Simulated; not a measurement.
# Molecular dynamics of Zn$_{8}$H$_{15}$O$_{16}$, charge -1

Input:

```yaml
accuracy: low
crystal:
  lattice:
    - [-4.970918, -5.295696, 0.0]
    - [4.970918, -5.295696, 0.0]
    - [0.0, 0.0, 8.269937]
  atoms:
    - { symbol: Zn, position: [0.9577218, 0.892339, 0.8741854] }
    - { symbol: Zn, position: [0.7922782, 0.357661, 0.3741854] }
    - { symbol: Zn, position: [0.107661, 0.5422782, 0.1258146] }
    - { symbol: Zn, position: [0.142339, 0.2077218, 0.6258146] }
    - { symbol: H, position: [0.7518712, 0.3910313, 0.7136624] }
    - { symbol: H, position: [0.9981288, 0.8589687, 0.2136624] }
    - { symbol: H, position: [0.1089687, 0.2481288, 0.2863376] }
    - { symbol: H, position: [0.1410313, 0.5018712, 0.7863376] }
    - { symbol: H, position: [0.8798502, 0.6854104, 0.386826] }
    - { symbol: H, position: [0.8701498, 0.5645896, 0.886826] }
    - { symbol: H, position: [0.3145896, 0.6201498, 0.613174] }
    - { symbol: H, position: [0.9354104, 0.1298502, 0.113174] }
    - { symbol: O, position: [0.7608878, 0.6293792, 0.4169944] }
    - { symbol: O, position: [0.9891122, 0.6206208, 0.9169944] }
    - { symbol: O, position: [0.8706208, 0.2391122, 0.5830056] }
    - { symbol: O, position: [0.3793792, 0.5108878, 0.0830056] }
    - { symbol: O, position: [0.6807584, 0.4904424, 0.7782662] }
    - { symbol: O, position: [0.0692416, 0.7595576, 0.2782662] }
    - { symbol: O, position: [0.0095576, 0.3192416, 0.2217338] }
    - { symbol: O, position: [0.2404424, 0.4307584, 0.7217337] }
    - { symbol: Zn, position: [0.4577218, 0.392339, 0.8741854] }
    - { symbol: Zn, position: [0.2922782, 0.857661, 0.3741854] }
    - { symbol: Zn, position: [0.607661, 0.0422782, 0.1258146] }
    - { symbol: Zn, position: [0.642339, 0.7077218, 0.6258146] }
    - { symbol: H, position: [0.2518712, 0.8910313, 0.7136624] }
    - { symbol: H, position: [0.4981288, 0.3589687, 0.2136624] }
    - { symbol: H, position: [0.6089687, 0.7481288, 0.2863376] }
    - { symbol: H, position: [0.6410313, 0.0018712, 0.7863376] }
    - { symbol: H, position: [0.3798502, 0.1854104, 0.386826] }
    - { symbol: H, position: [0.8145896, 0.1201498, 0.613174] }
    - { symbol: H, position: [0.4354104, 0.6298502, 0.113174] }
    - { symbol: O, position: [0.2608878, 0.1293792, 0.4169944] }
    - { symbol: O, position: [0.4891122, 0.1206208, 0.9169944] }
    - { symbol: O, position: [0.3706208, 0.7391122, 0.5830056] }
    - { symbol: O, position: [0.8793792, 0.0108878, 0.0830056] }
    - { symbol: O, position: [0.1807584, 0.9904424, 0.7782662] }
    - { symbol: O, position: [0.5692416, 0.2595576, 0.2782662] }
    - { symbol: O, position: [0.5095576, 0.8192416, 0.2217338] }
    - { symbol: O, position: [0.7404424, 0.9307584, 0.7217337] }
total_charge: -1
basis:
  ecutwfc: 420.0
kpoints:
  mp_grid: { grid: [1, 1, 1] }
hamiltonian:
  xc: pbe
  dispersion: d3bj
scf:
  occupations: { method: fermi_dirac, width: 0.05 }
  lower_state_search: "off"
md:
  timestep: 0.5
  n_steps: 220
  ensemble: nvt_langevin
  temperature: 900.0
  initial_velocities: maxwell_boltzmann
  seed: 674860
  friction: 0.02
```

Launched with:

```bash
$ dft run input.yaml --threads 1 --pin off --max-ram 3072MiB --backend cpu --events-out ev --progress --plain --runs-dir out
```

It starts from an unrelaxed structure (largest force component 1.70 eV/Å).

Output, in part (step lines):

```
md step     0: t =     0.00 fs  T =   876.9 K  F+E_penalty+E_count = -35874.89923966 eV  E_kin = 4.420692 eV  (12 SCF iters)
[... lines left out ...]
```

The steps, from the saved trajectory:

```tsv
time (fs)	T (K)	potential energy less start (eV)
0.0	877	0.000
3.5	677	1.262
7.0	705	1.537
10.5	661	1.915
14.0	565	2.214
17.5	768	1.594
21.0	603	2.224
24.5	711	1.844
28.0	663	2.180
31.5	720	2.060
35.0	806	1.660
38.5	832	2.020
42.0	853	2.652
45.5	690	3.203
49.0	698	3.468
52.5	876	2.886
56.0	741	2.934
59.5	647	3.210
63.0	681	2.975
66.5	609	3.319
70.0	694	3.245
73.5	732	3.456
77.0	797	3.352
80.5	937	2.986
84.0	986	2.945
87.5	1029	2.943
91.0	895	3.216
94.5	847	3.350
98.0	822	2.904
101.5	779	2.849
105.0	707	3.163
108.5	728	3.425
```

All steps were run. The mean temperature of the second half is 12 % below the set value. A run of 0.11 ps of so small a system gives no equilibrium averages. Limits of this set-up: coarse k mesh, low accuracy level, charged cell in a uniform background, uncorrected.

Mean squared displacements from the first frame to the last, about the centre of mass: Zn 0.08 Å², H 0.25 Å², O 0.12 Å².

Last frame:

```xyz
39
Lattice="-4.9709 -5.2957 0.0000 4.9709 -5.2957 0.0000 0.0000 0.0000 8.2699" Properties=species:S:1:pos:R:3
Zn -0.156 -9.819 7.280
Zn -2.312 -6.172 3.148
Zn 2.193 -3.684 1.055
Zn -0.246 -1.654 5.322
H -1.564 -6.499 6.147
H -0.702 -9.854 2.391
H 0.621 -2.105 2.378
H 1.343 -3.111 6.077
H -0.994 -8.083 3.113
H -1.642 -8.308 7.031
H 1.516 -5.254 5.022
H -3.937 -5.577 1.047
O -0.602 -7.205 3.190
O -1.831 -9.019 7.652
O -3.057 -6.151 5.077
O 0.380 -4.831 0.706
O -0.691 -6.483 6.555
O 3.362 -4.341 2.469
O 1.371 -2.011 1.764
O 0.455 -3.285 5.957
Zn -0.364 -4.678 7.150
Zn 2.651 -6.071 3.002
Zn -2.578 -3.465 0.913
Zn 0.339 -7.418 5.055
H 3.183 -6.439 6.726
H -0.862 -4.474 2.212
H 0.670 -7.199 2.102
H -2.641 -3.713 6.583
H -0.898 -2.690 3.299
H -3.318 -5.210 5.346
H 0.612 -5.763 0.787
O -0.582 -1.804 3.352
O -1.951 -3.404 7.279
O 1.883 -6.212 4.770
O -4.144 -4.657 0.651
O 4.148 -6.235 6.936
O -1.746 -4.403 2.421
O 1.438 -7.004 1.518
O 0.826 -9.088 5.745
```

The run took 17 min on 1 thread of Arm Neoverse V1, on a shared host, peak memory 0.56 GiB.
